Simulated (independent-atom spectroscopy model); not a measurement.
**GdNiSn: spectra and optical constants from atomic data**

Ahead of a measurement on GdNiSn, estimate its electron mean free paths, its core-loss edges, its photoelectron survey and its attenuation of X-rays.

Program: independent-atom spectroscopy model, version 2. Model: independent atoms, textbook formulas over atomic cross sections; no chemical shifts or fine structure; level and line energies, yields and scattering factors come from tables. All values are calculated, but those marked as tabulated.

## (1) Composition and density

```
formula          : GdNiSn
density          : 8.923 g/cm³ (from a measured cell)
molar mass       : 334.65 g/mol
atoms per volume : 48.2 per nm³
```

```
element  atoms (%)  mass (%)
     Gd       33.3      47.0
     Ni       33.3      17.5
     Sn       33.3      35.5
```

## (2) Inelastic and elastic paths

Model: electron mean free paths: inelastic by TPP-2M with the stated gap parameter, elastic and transport from Dirac partial-wave cross sections of free atoms, attenuation length as the inelastic path times 1 - 0.738 albedo.

The inputs of this calculation:

```json
{
  "elements": ["Gd", "Ni", "Sn"],
  "counts": [1, 1, 1],
  "density": 8.923,
  "electron_energy": [100.0, 282.0, 300.0, 1000.0, 1400.0, 2000.0, 2840.0, 8000.0],
  "valence_electrons": 23,
  "tpp_gap_parameter": 0.0
}
```

Units: density in g/cm³, electron_energy in eV, tpp_gap_parameter in eV.

Values from the result record (blanks as "-"):

```text
{
  "status": "converged",
  "inelastic [nm]": [0.47476, 0.73212, 0.75922, 1.7251, 2.2254, 2.9372, 3.8828, 9.0997],
  "elastic [nm]": [0.28975, 0.43726, 0.44933, 0.81055, 0.96519, 1.1667, 1.4163, 2.6258],
  "transport [nm]": [0.9956, 1.4274, 1.4602, 4.0079, 5.9278, 9.207, 14.647, 64.513],
  "albedo": [0.32289, 0.33902, 0.34209, 0.30091, 0.27295, 0.24186, 0.20955, 0.12362],
  "attenuation_length [nm]": [0.36163, 0.54894, 0.56755, 1.342, 1.7771, 2.413, 3.2824, 8.2695],
  "plasmon_energy [eV]": 22.554
}
```

```
energy (eV)  inelastic (nm)  elastic (nm)  transport (nm)  3 × attenuation length (nm)
      100.0           0.475         0.290           0.996                         1.08
      282.0           0.732         0.437            1.43                         1.65
      300.0           0.759         0.449            1.46                         1.70
       1000            1.73         0.811            4.01                         4.03
       1400            2.23         0.965            5.93                         5.33
       2000            2.94          1.17            9.21                         7.24
       2840            3.88          1.42            14.6                         9.85
       8000            9.10          2.63            64.5                         24.8
```

## (3) Core-loss edges

Model: core-loss signal of a thin specimen = atoms x partial cross section (first Born, Dirac-Hartree-Slater continuum), each subshell from its own tabulated edge; single scattering, no white lines; K, p, d and f edges from 35 to 3200 eV, the lower partner alone where a pair is split widely.

The inputs of this calculation:

```json
{
  "elements": ["Gd", "Ni", "Sn"],
  "counts": [1, 1, 1],
  "density": 8.923,
  "beam_energy": 200,
  "collection_angle": 20,
  "window": 100
}
```

Units: density in g/cm³, beam_energy in keV, collection_angle in mrad, window in eV.

Values from the result record (blanks as "-"):

```text
{
  "status": "converged",
  "edge_element": ["Ni", "Sn", "Gd", "Gd", "Sn", "Sn", "Ni", "Gd", "Gd"],
  "edge_name": ["M23", "N23", "N45", "N23", "M45", "M3", "L23", "M45", "M3"],
  "edge_energy [eV]": [66.2, 83.6, 142.6, 271.0, 484.9, 714.6, 852.7, 1189.6, 1544.0],
  "edge_cross_section [b]": [31679.0, 31387.0, 15724.0, 3422.5, 12553.0, 944.85, 2033.5, 1768.3, 176.72],
  "edge_signal [% of strongest]": [100.0, 99.078, 49.634, 10.804, 39.627, 2.9826, 6.4191, 5.5819, 0.55786]
}
```

Spectrum (EELS), without widths or background.

```
Ni M23 66.20       100 ################################
Sn N23 83.60      99.1 ################################
Gd N45 142.6      49.6 ############################
Gd N23 271.0      10.8 ####################
Sn M45 484.9      39.6 ###########################
 Sn M3 714.6      2.98 #############
Ni L23 852.7      6.42 #################
 Gd M45 1190      5.58 ################
  Gd M3 1544     0.558 ####
```
(bars on a logarithmic scale, % of the strongest)

## (4) XPS survey

Model: photoelectron survey: area = atoms x Dirac-Hartree-Slater cross section x dipole angular factor (unpolarised) x TPP-2M path with the stated gap; tabulated elemental binding energies, no chemical shifts, flat transmission; full shells over 14 eV, above 150 eV kinetic energy and 1 percent.

The inputs of this calculation:

```json
{
  "elements": ["Gd", "Ni", "Sn"],
  "counts": [1, 1, 1],
  "density": 8.923,
  "photon_energy": 1486.7,
  "source_analyser_angle": 90,
  "valence_electrons": 23,
  "tpp_gap_parameter": 0.0
}
```

Units: density in g/cm³, photon_energy in eV, source_analyser_angle in degrees, tpp_gap_parameter in eV.

Values from the result record (blanks as "-"):

```text
{
  "status": "converged",
  "peak_element": ["Gd", "Sn", "Sn", "Gd", "Ni", "Ni", "Sn", "Ni", "Sn", "Gd", "Gd", "Gd", "Gd", "Sn", "Sn", "Sn", "Sn", "Ni", "Ni", "Sn", "Ni", "Gd", "Gd"],
  "peak_orbital": ["5p", "4d5/2", "4d3/2", "5s", "3p3/2", "3p1/2", "4p", "3s", "4s", "4d", "4p3/2", "4p1/2", "4s", "3d5/2", "3d3/2", "3p3/2", "3p1/2", "2p3/2", "2p1/2", "3s", "2s", "3d5/2", "3d3/2"],
  "peak_binding [eV]": [20.0, 23.9, 24.9, 36.0, 66.2, 68.0, 83.6, 110.8, 137.1, 142.6, 271.0, 286.0, 378.6, 484.9, 493.2, 714.6, 756.5, 852.7, 870.0, 884.7, 1008.6, 1189.6, 1221.9],
  "peak_area [% of strongest]": [6.8219, 11.826, 8.2767, 2.3974, 11.044, 5.7127, 20.695, 7.2175, 6.3255, 72.925, 26.791, 12.026, 10.33, 80.431, 55.337, 46.24, 21.614, 58.944, 29.811, 14.793, 19.687, 100.0, 63.288]
}
```

With kinetic energies (work function left out):

```
    peak  binding (eV)  kinetic (eV)  area (%)
   Gd 5p          20.0        1466.7      6.82
Sn 4d5/2          23.9        1462.8      11.8
Sn 4d3/2          24.9        1461.8      8.28
   Gd 5s          36.0        1450.7      2.40
Ni 3p3/2          66.2        1420.5      11.0
Ni 3p1/2          68.0        1418.7      5.71
   Sn 4p          83.6        1403.1      20.7
   Ni 3s         110.8        1375.9      7.22
   Sn 4s         137.1        1349.6      6.33
   Gd 4d         142.6        1344.1      72.9
Gd 4p3/2         271.0        1215.7      26.8
Gd 4p1/2         286.0        1200.7      12.0
   Gd 4s         378.6        1108.1      10.3
Sn 3d5/2         484.9        1001.8      80.4
Sn 3d3/2         493.2         993.5      55.3
Sn 3p3/2         714.6         772.1      46.2
Sn 3p1/2         756.5         730.2      21.6
Ni 2p3/2         852.7         634.0      58.9
Ni 2p1/2         870.0         616.7      29.8
   Sn 3s         884.7         602.0      14.8
   Ni 2s        1008.6         478.1      19.7
Gd 3d5/2        1189.6         297.1       100
Gd 3d3/2        1221.9         264.8      63.3
```

Spectrum (XPS), without widths or background.

```
   Gd 5p 20.00      6.82 ##
Sn 4d5/2 23.90      11.8 ####
Sn 4d3/2 24.90      8.28 ###
   Gd 5s 36.00      2.40 #
Ni 3p3/2 66.20      11.0 ####
Ni 3p1/2 68.00      5.71 ##
   Sn 4p 83.60      20.7 #######
   Ni 3s 110.8      7.22 ##
   Sn 4s 137.1      6.33 ##
   Gd 4d 142.6      72.9 #######################
Gd 4p3/2 271.0      26.8 #########
Gd 4p1/2 286.0      12.0 ####
   Gd 4s 378.6      10.3 ###
Sn 3d5/2 484.9      80.4 ##########################
Sn 3d3/2 493.2      55.3 ##################
Sn 3p3/2 714.6      46.2 ###############
Sn 3p1/2 756.5      21.6 #######
Ni 2p3/2 852.7      58.9 ###################
Ni 2p1/2 870.0      29.8 ##########
   Sn 3s 884.7      14.8 #####
    Ni 2s 1009      19.7 ######
 Gd 3d5/2 1190       100 ################################
 Gd 3d3/2 1222      63.3 ####################
```
(% of the strongest)

## (5) Mass attenuation

Model: mass attenuation by the mixture rule over the Elam, Ravel and Sieber tables (photoabsorption, coherent and incoherent scattering); narrow-beam half-value layer.

The inputs of this calculation:

```json
{
  "elements": ["Gd", "Ni", "Sn"],
  "counts": [1, 1, 1],
  "density": 8.923,
  "photon_energy": [5, 6.99, 17.48, 20, 140.5, 200, 299.0, 324.0, 661.7]
}
```

Units: density in g/cm³, photon_energy in keV.

Values from the result record (blanks as "-"):

```text
{
  "status": "converged",
  "mass_attenuation [cm^2/g]": [503.53, 212.08, 48.361, 33.756, 0.90367, 0.40355, 0.19261, 0.17069, 0.080192],
  "half_value_layer [mm]": [0.0015427, 0.0036628, 0.016063, 0.023012, 0.85962, 1.925, 4.033, 4.5509, 9.6869],
  "photo_share [%]": [98.992, 98.121, 96.634, 95.858, 81.548, 67.692, 46.671, 42.413, 15.07],
  "coherent_share [%]": [1.001, 1.857, 3.1932, 3.8784, 6.6271, 7.8158, 7.7182, 7.4764, 3.9992],
  "incoherent_share [%]": [0.0071674, 0.022386, 0.17322, 0.26315, 11.825, 24.492, 45.61, 50.111, 80.931]
}
```

With the share that passes 1 mm:

```
energy (keV)  μ/ρ (cm²/g)  μ (1/cm)  half-value layer (mm)  through 1 mm
       5.000          504      4490                0.00154       < 1e-13
       6.990          212      1890                0.00366       < 1e-13
       17.48         48.4       432                 0.0161       < 1e-13
       20.00         33.8       301                 0.0230       < 1e-13
       140.5        0.904      8.06                  0.860          0.45
       200.0        0.404      3.60                   1.92          0.70
       299.0        0.193      1.72                   4.03          0.84
       324.0        0.171      1.52                   4.55          0.86
       661.7       0.0802     0.716                   9.69          0.93
```

## (6) What came out

| quantity | value |
| --- | --- |
| inelastic path at 1000 eV | 1.73 nm |
| attenuation length there | 1.34 nm |
| free-electron plasmon energy | 22.6 eV |
| strongest loss edge | Ni M23, 66.20 eV |
| strongest photoelectron peak | Gd 3d5/2, 1190 eV |
| half-value layer at 5.000 and 661.7 keV | 0.00154 and 9.69 mm |

In words: At 1000 eV, 95 % of a signal at normal exit comes from the top 4.0 nm (three attenuation lengths). Above that the inelastic path grows about as energy to the power 0.80. The strongest feature of the loss spectrum is Ni M23 at 66.20 eV. With 33 % of the atoms, Sn carries 45 % of the listed signal. Sn N23 follows closely at 99 %. Ni M23 and Sn N23 lie only 17 eV apart and may overlap. The strongest feature of the survey is Gd 3d5/2 at 1190 eV. With 33 % of the atoms, Gd carries 43 % of the listed signal. Sn 3d5/2 follows closely at 80 %. Compton scattering overtakes photoabsorption between 299.0 and 324.0 keV. These are estimates from free-atom data; close to edges a real sample differs.
